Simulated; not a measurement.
# C₂H₇FSi₂: a spread of methods and bases, part 2 of 2

Gaussian basis; the settings change from run to run. Earlier steps stand in the parts before.

## Step 6: HF/def2-TZVPD

Set apart from the defaults: the search for lower states set to light.

Input file in.yaml:

```yaml
crystal:
  periodic: [false, false, false]
  atoms:
    - {symbol: F, position_ang: [-0.725864, 1.861183, 0.507929]}
    - {symbol: C, position_ang: [0.020831, 0.747984, 0.916951]}
    - {symbol: C, position_ang: [-0.822573, -0.511689, 0.677359]}
    - {symbol: Si, position_ang: [-0.475178, -0.763350, -1.184978]}
    - {symbol: Si, position_ang: [1.374113, 0.440383, -0.427061]}
    - {symbol: H, position_ang: [0.294386, 0.914374, 1.961885]}
    - {symbol: H, position_ang: [-1.853086, -0.401719, 1.023760]}
    - {symbol: H, position_ang: [-0.372019, -1.347223, 1.225166]}
    - {symbol: H, position_ang: [-1.411842, -0.027619, -2.072885]}
    - {symbol: H, position_ang: [-0.375897, -2.173350, -1.648963]}
    - {symbol: H, position_ang: [1.973777, 1.646789, -1.052867]}
    - {symbol: H, position_ang: [2.450254, -0.441062, 0.107604]}
basis:
  gaussian: {orbitals: def2-TZVPD}
hamiltonian: {xc: {name: HF}}
scf: {lower_state_search: light}
output: {forces: true}
```

Started as:

```bash
> dft run in.yaml --threads 4 --pin off --events-out ev --progress --plain --max-ram 10444MiB
```

Log, shortened:

```text
Functional definition: HF
  name "HF"
  cite "Fock, Z. Phys. 61, 126 (1930) doi:10.1007/BF01340294"
  parent pbe
[...]
1755 factors; their error is unknown
[...]
mean field -20603.60676430 eV, -757.1685829618 hartree, gradient 1.7e-5 eV, S^2 0.000000; 0 other end points of the search recorded, 0 dependent functions left out
[...]
reference -20603.60676430 eV, -757.1685829618 hartree; 28, 28 occupied and 235, 235 virtual orbitals, 1755 factors
Total energy: -20603.60676430 eV, -757.1685829618 hartree
Atom 0 at    -0.725864     1.861183     0.507929 Å, force     0.245121    -0.414617     0.184983 eV/Å
Atom 1 at     0.020831     0.747984     0.916951 Å, force     0.092036     0.472826     0.298621 eV/Å
Atom 2 at    -0.822573    -0.511689     0.677359 Å, force    -0.384438    -0.237289     0.250580 eV/Å
Atom 3 at    -0.475178    -0.763350    -1.184978 Å, force    -0.229548    -0.164886    -0.342732 eV/Å
Atom 4 at     1.374113     0.440383    -0.427061 Å, force     0.358642     0.155553     0.003284 eV/Å
Atom 5 at     0.294386     0.914374     1.961885 Å, force    -0.159631    -0.027464    -0.410882 eV/Å
Atom 6 at    -1.853086    -0.401719     1.023760 Å, force     0.310326    -0.038120    -0.099879 eV/Å
Atom 7 at    -0.372019    -1.347223     1.225166 Å, force    -0.111181     0.230903    -0.111539 eV/Å
Atom 8 at    -1.411842    -0.027619    -2.072885 Å, force     0.111809    -0.125868     0.108598 eV/Å
Atom 9 at    -0.375897    -2.173350    -1.648963 Å, force    -0.024384     0.182405     0.071801 eV/Å
Atom 10 at     1.973777     1.646789    -1.052867 Å, force    -0.090313    -0.179591     0.099994 eV/Å
Atom 11 at     2.450254    -0.441062     0.107604 Å, force    -0.118439     0.146149    -0.052828 eV/Å
Dipole moment:     0.169694    -0.339265     0.093464 e Å
```

Wall time 3.4 s (4 threads, shared host); peak memory 0.9 GiB.

Largest force 0.567 eV/Å, dipole 1.88 D.

## Step 7: revPBE/def2-TZVP

This run has charge +1, multiplicity 2.

Changes to in.yaml since step 6:

```diff
@@ -16,5 +16,6 @@
 basis:
-  gaussian: {orbitals: def2-TZVPD}
-hamiltonian: {xc: {name: HF}}
-scf: {lower_state_search: light}
+  gaussian: {orbitals: def2-TZVP}
+total_charge: 1
+magnetization: {spin_polarized: true, initial_magnetization: 1}
+hamiltonian: {xc: {name: revPBE}}
 output: {forces: true}
```

Same command.

Log, shortened:

```text
Functional definition: revPBE
  name "revPBE"
  cite "Zhang & Yang, Phys. Rev. Lett. 80, 890 (1998) doi:10.1103/PhysRevLett.80.890"
  cite "Perdew, Burke & Ernzerhof, Phys. Rev. Lett. 77, 3865 (1996) doi:10.1103/PhysRevLett.77.3865"
[...]
1328 factors; their error is unknown
[...]
mean field -20647.61519833 eV, -758.7858630824 hartree, gradient 1.0e-5 eV, S^2 0.753015; 6 other end points of the search recorded, 0 dependent functions left out
[...]
reference -20647.61525825 eV, -758.7858652845 hartree; 28, 27 occupied and 181, 182 virtual orbitals, 1328 factors
Total energy: -20647.61525825 eV, -758.7858652845 hartree
Atom 0 at    -0.725864     1.861183     0.507929 Å, force     0.520336    -0.095082     0.206816 eV/Å
Atom 1 at     0.020831     0.747984     0.916951 Å, force    -2.934325    -0.154487    -0.490199 eV/Å
Atom 2 at    -0.822573    -0.511689     0.677359 Å, force    -0.136322    -0.198297     0.070787 eV/Å
Atom 3 at    -0.475178    -0.763350    -1.184978 Å, force    -1.934731    -0.867033     0.234109 eV/Å
Atom 4 at     1.374113     0.440383    -0.427061 Å, force     2.980137     1.027891    -0.316686 eV/Å
Atom 5 at     0.294386     0.914374     1.961885 Å, force     1.003603     0.176891     0.318584 eV/Å
Atom 6 at    -1.853086    -0.401719     1.023760 Å, force    -0.222804     0.018515     0.055666 eV/Å
Atom 7 at    -0.372019    -1.347223     1.225166 Å, force     0.072490    -0.218696     0.174216 eV/Å
Atom 8 at    -1.411842    -0.027619    -2.072885 Å, force     0.219176     0.538733    -0.121826 eV/Å
Atom 9 at    -0.375897    -2.173350    -1.648963 Å, force     0.576079    -0.129257     0.027083 eV/Å
Atom 10 at     1.973777     1.646789    -1.052867 Å, force    -0.085501     0.059843    -0.159983 eV/Å
Atom 11 at     2.450254    -0.441062     0.107604 Å, force    -0.058138    -0.159021     0.001431 eV/Å
Dipole moment:     0.266516    -0.389358    -0.007319 e Å
```

Wall time 11 s (4 threads, shared host); peak memory 0.64 GiB.

Largest force 3.168 eV/Å, ⟨S²⟩ 0.753.

## Step 8: MP2/x2c-TZVPPall

Set apart from the defaults: atoms shaken by 0.15 Å.

Input file in.yaml:

```yaml
crystal:
  periodic: [false, false, false]
  atoms:
    - {symbol: F, position_ang: [-0.752115, 1.758546, 0.873578]}
    - {symbol: C, position_ang: [-0.244209, 0.737150, 1.188271]}
    - {symbol: C, position_ang: [-0.951062, -0.330471, 0.603359]}
    - {symbol: Si, position_ang: [-0.703446, -0.883731, -1.384301]}
    - {symbol: Si, position_ang: [1.489930, 0.524836, -0.363614]}
    - {symbol: H, position_ang: [0.294159, 1.076087, 2.042537]}
    - {symbol: H, position_ang: [-2.265225, -0.235960, 0.805495]}
    - {symbol: H, position_ang: [-0.386211, -1.256813, 1.353841]}
    - {symbol: H, position_ang: [-1.422531, -0.149731, -1.944347]}
    - {symbol: H, position_ang: [-0.315785, -2.210651, -1.885409]}
    - {symbol: H, position_ang: [1.799690, 1.495504, -1.048047]}
    - {symbol: H, position_ang: [2.654724, -0.344326, 0.390180]}
basis:
  gaussian: {orbitals: x2c-TZVPPall}
hamiltonian: {xc: {name: HF}}
correlation: {method: mp2}
```

The command is unchanged.

Log:

```text
Functional definition: HF
  name "HF"
  cite "Fock, Z. Phys. 61, 126 (1930) doi:10.1007/BF01340294"
  parent pbe
  exchange = exact_x
  correlation = 0
1608 factors; integrals over basis functions are off by at most 9.3e-4 eV
mean field evaluation 1: about -20627.5201 eV, gradient 3.1e1 eV
mean field evaluation 2: about -20627.8432 eV, gradient 3.1e1 eV
mean field evaluation 4: about -20630.9316 eV, gradient 4.8e0 eV
mean field evaluation 8: about -20631.0247 eV, gradient 3.3e-1 eV
mean field evaluation 16: about -20631.0254 eV, gradient 1.4e-6 eV
mean field -20631.02542989 eV, -758.1762003372 hartree, gradient 1.4e-6 eV, S^2 0.000000; 0 other end points of the search recorded, 0 dependent functions left out
13 core orbitals not correlated: weight in the atoms' cores, before any rotation towards them, 1.000 or more for the frozen orbitals, at most 0.000 for the correlated occupied ones
reference -20631.02542989 eV, -758.1762003372 hartree; 15, 15 occupied and 247, 247 virtual orbitals, 1608 factors
second order -23.02673651 eV of doubles, -0.00000000 eV of singles
Total energy: -20654.05216640 eV, -759.0224172959 hartree
Relativity: scalar
```

Run time: 5.5 s. Hardware: 4 threads, shared host; peak memory 0.71 GiB.

## Step 9: B3LYP/x2c-TZVPPall

This run has charge -1, multiplicity 2, coordinates scaled by 1.05, D4 dispersion.

Input file in.yaml:

```yaml
crystal:
  periodic: [false, false, false]
  atoms:
    - {symbol: F, position_ang: [-0.762157, 1.954242, 0.533325]}
    - {symbol: C, position_ang: [0.021872, 0.785384, 0.962799]}
    - {symbol: C, position_ang: [-0.863702, -0.537274, 0.711227]}
    - {symbol: Si, position_ang: [-0.498937, -0.801518, -1.244227]}
    - {symbol: Si, position_ang: [1.442818, 0.462402, -0.448414]}
    - {symbol: H, position_ang: [0.309105, 0.960092, 2.059980]}
    - {symbol: H, position_ang: [-1.945740, -0.421805, 1.074948]}
    - {symbol: H, position_ang: [-0.390620, -1.414585, 1.286424]}
    - {symbol: H, position_ang: [-1.482434, -0.029000, -2.176529]}
    - {symbol: H, position_ang: [-0.394692, -2.282018, -1.731411]}
    - {symbol: H, position_ang: [2.072466, 1.729129, -1.105510]}
    - {symbol: H, position_ang: [2.572767, -0.463115, 0.112984]}
basis:
  gaussian: {orbitals: x2c-TZVPPall}
total_charge: -1
magnetization: {spin_polarized: true, initial_magnetization: 1}
hamiltonian: {xc: {name: B3LYP}, dispersion: d4}
```

The command is unchanged.

Log, shortened:

```text
Functional definition: B3LYP
  name "B3LYP"
  cite "Stephens, Devlin, Chabalowski & Frisch, J. Phys. Chem. 98, 11623 (1994) doi:10.1021/j100096a001"
  cite "Becke, Phys. Rev. A 38, 3098 (1988) doi:10.1103/PhysRevA.38.3098"
  cite "Lee, Yang & Parr, Phys. Rev. B 37, 785 (1988) doi:10.1103/PhysRevB.37.785"
  cite "Vosko, Wilk & Nusair, Can. J. Phys. 58, 1200 (1980) doi:10.1139/p80-159"
[...]
1533 factors; their error is unknown
[...]
mean field -20697.83886878 eV, -760.6315489287 hartree, gradient 1.2e-5 eV, S^2 0.755338; 8 other end points of the search recorded, 0 dependent functions left out
reference -20697.83916708 eV, -760.6315598911 hartree; 29, 28 occupied and 246, 247 virtual orbitals, 1533 factors
Total energy: -20698.37751665 eV, -760.6513438727 hartree
Relativity: scalar
```

Run time: 20 s. Hardware: 4 threads, shared host; peak memory 1.1 GiB.

⟨S²⟩ 0.755.

## Step 10: PBE-QIDH/def2-TZVPP

Set apart from the defaults: charge +1, multiplicity 2, density fitting with def2-universal-jkfit.

Input file in.yaml:

```yaml
crystal:
  periodic: [false, false, false]
  atoms:
    - {symbol: F, position_ang: [-0.725864, 1.861183, 0.507929]}
    - {symbol: C, position_ang: [0.020831, 0.747984, 0.916951]}
    - {symbol: C, position_ang: [-0.822573, -0.511689, 0.677359]}
    - {symbol: Si, position_ang: [-0.475178, -0.763350, -1.184978]}
    - {symbol: Si, position_ang: [1.374113, 0.440383, -0.427061]}
    - {symbol: H, position_ang: [0.294386, 0.914374, 1.961885]}
    - {symbol: H, position_ang: [-1.853086, -0.401719, 1.023760]}
    - {symbol: H, position_ang: [-0.372019, -1.347223, 1.225166]}
    - {symbol: H, position_ang: [-1.411842, -0.027619, -2.072885]}
    - {symbol: H, position_ang: [-0.375897, -2.173350, -1.648963]}
    - {symbol: H, position_ang: [1.973777, 1.646789, -1.052867]}
    - {symbol: H, position_ang: [2.450254, -0.441062, 0.107604]}
basis:
  gaussian: {orbitals: def2-TZVPP, fitting: {mean_field: def2-universal-jkfit}}
total_charge: 1
magnetization: {spin_polarized: true, initial_magnetization: 1}
hamiltonian: {xc: {name: PBE-QIDH}}
```

Launched as before.

Log, shortened:

```text
Functional definition: PBE-QIDH
  name "PBE-QIDH"
  cite "Brémond, Sancho-García, Pérez-Jiménez & Adamo, J. Chem. Phys. 141, 031101 (2014) doi:10.1063/1.4890314"
  cite "Perdew, Burke & Ernzerhof, Phys. Rev. Lett. 77, 3865 (1996) doi:10.1103/PhysRevLett.77.3865"
[...]
609 factors; integrals over basis functions are off by at most 1.6e0 eV
[...]
mean field -20626.64093030 eV, -758.0150729492 hartree, gradient 8.1e-6 eV, S^2 0.754900; 2 other end points of the search recorded, 0 dependent functions left out
13 core orbitals not correlated: weight in the atoms' cores, before any rotation towards them, 1.000 or more for the frozen orbitals, at most 0.000 for the correlated occupied ones
reference -20626.64094500 eV, -758.0150734894 hartree; 15, 14 occupied and 247, 248 virtual orbitals, 609 factors
second order -24.59635837 eV of doubles, -0.00000000 eV of singles
Total energy: -20634.83973112 eV, -758.3163733221 hartree
```

Wall time 10 s (4 threads, shared host); peak memory 0.6 GiB.

⟨S²⟩ 0.755.

## Step 11: All runs side by side

| level | charge | multiplicity | geometry | functions | energy (eV) | time |
| --- | --- | --- | --- | --- | --- | --- |
| HF/cc-pVTZ | 0 | 1 | relaxed, point charge | 256 | -20603.564 | 3.5 s |
| HF/def2-TZVPP | -1 | 2 | shaken | 275 | -20600.968 | 40 s |
| CAM-B3LYP/cc-pVDZ | 1 | 2 | shaken | 113 | -20638.954 | 3.7 s |
| MP2/def2-SVP | 0 | 1 | shaken | 113 | -20604.650 | 0.8 s |
| HF/def2-TZVPD | 0 | 1 | relaxed | 263 | -20603.607 | 3.4 s |
| revPBE/def2-TZVP | 1 | 2 | relaxed | 209 | -20647.615 | 11 s |
| MP2/x2c-TZVPPall | 0 | 1 | shaken | 275 | -20654.052 | 5.5 s |
| B3LYP/x2c-TZVPPall | -1 | 2 | scaled | 275 | -20698.378 | 20 s |
| PBE-QIDH/def2-TZVPP | 1 | 2 | relaxed | 275 | -20634.840 | 10 s |

## Step 12: Summary of results

What follows sums up all 2 parts.

| quantity | value |
| --- | --- |
| runs | 9 |
| quickest | MP2/def2-SVP, 0.8 s |
| slowest | HF/def2-TZVPP, 40 s |

In words: The runs differ in state or geometry as well as level, so their energies can't be set against each other. HF/def2-TZVPP took 50 times as long as MP2/def2-SVP. The jobs differ in tasks and options as well as level. At the PBE0-D4/def2-TZVP geometry and in the same state, runs without warnings or point charges leave forces up to 0.57 eV/Å (HF/def2-TZVPD).
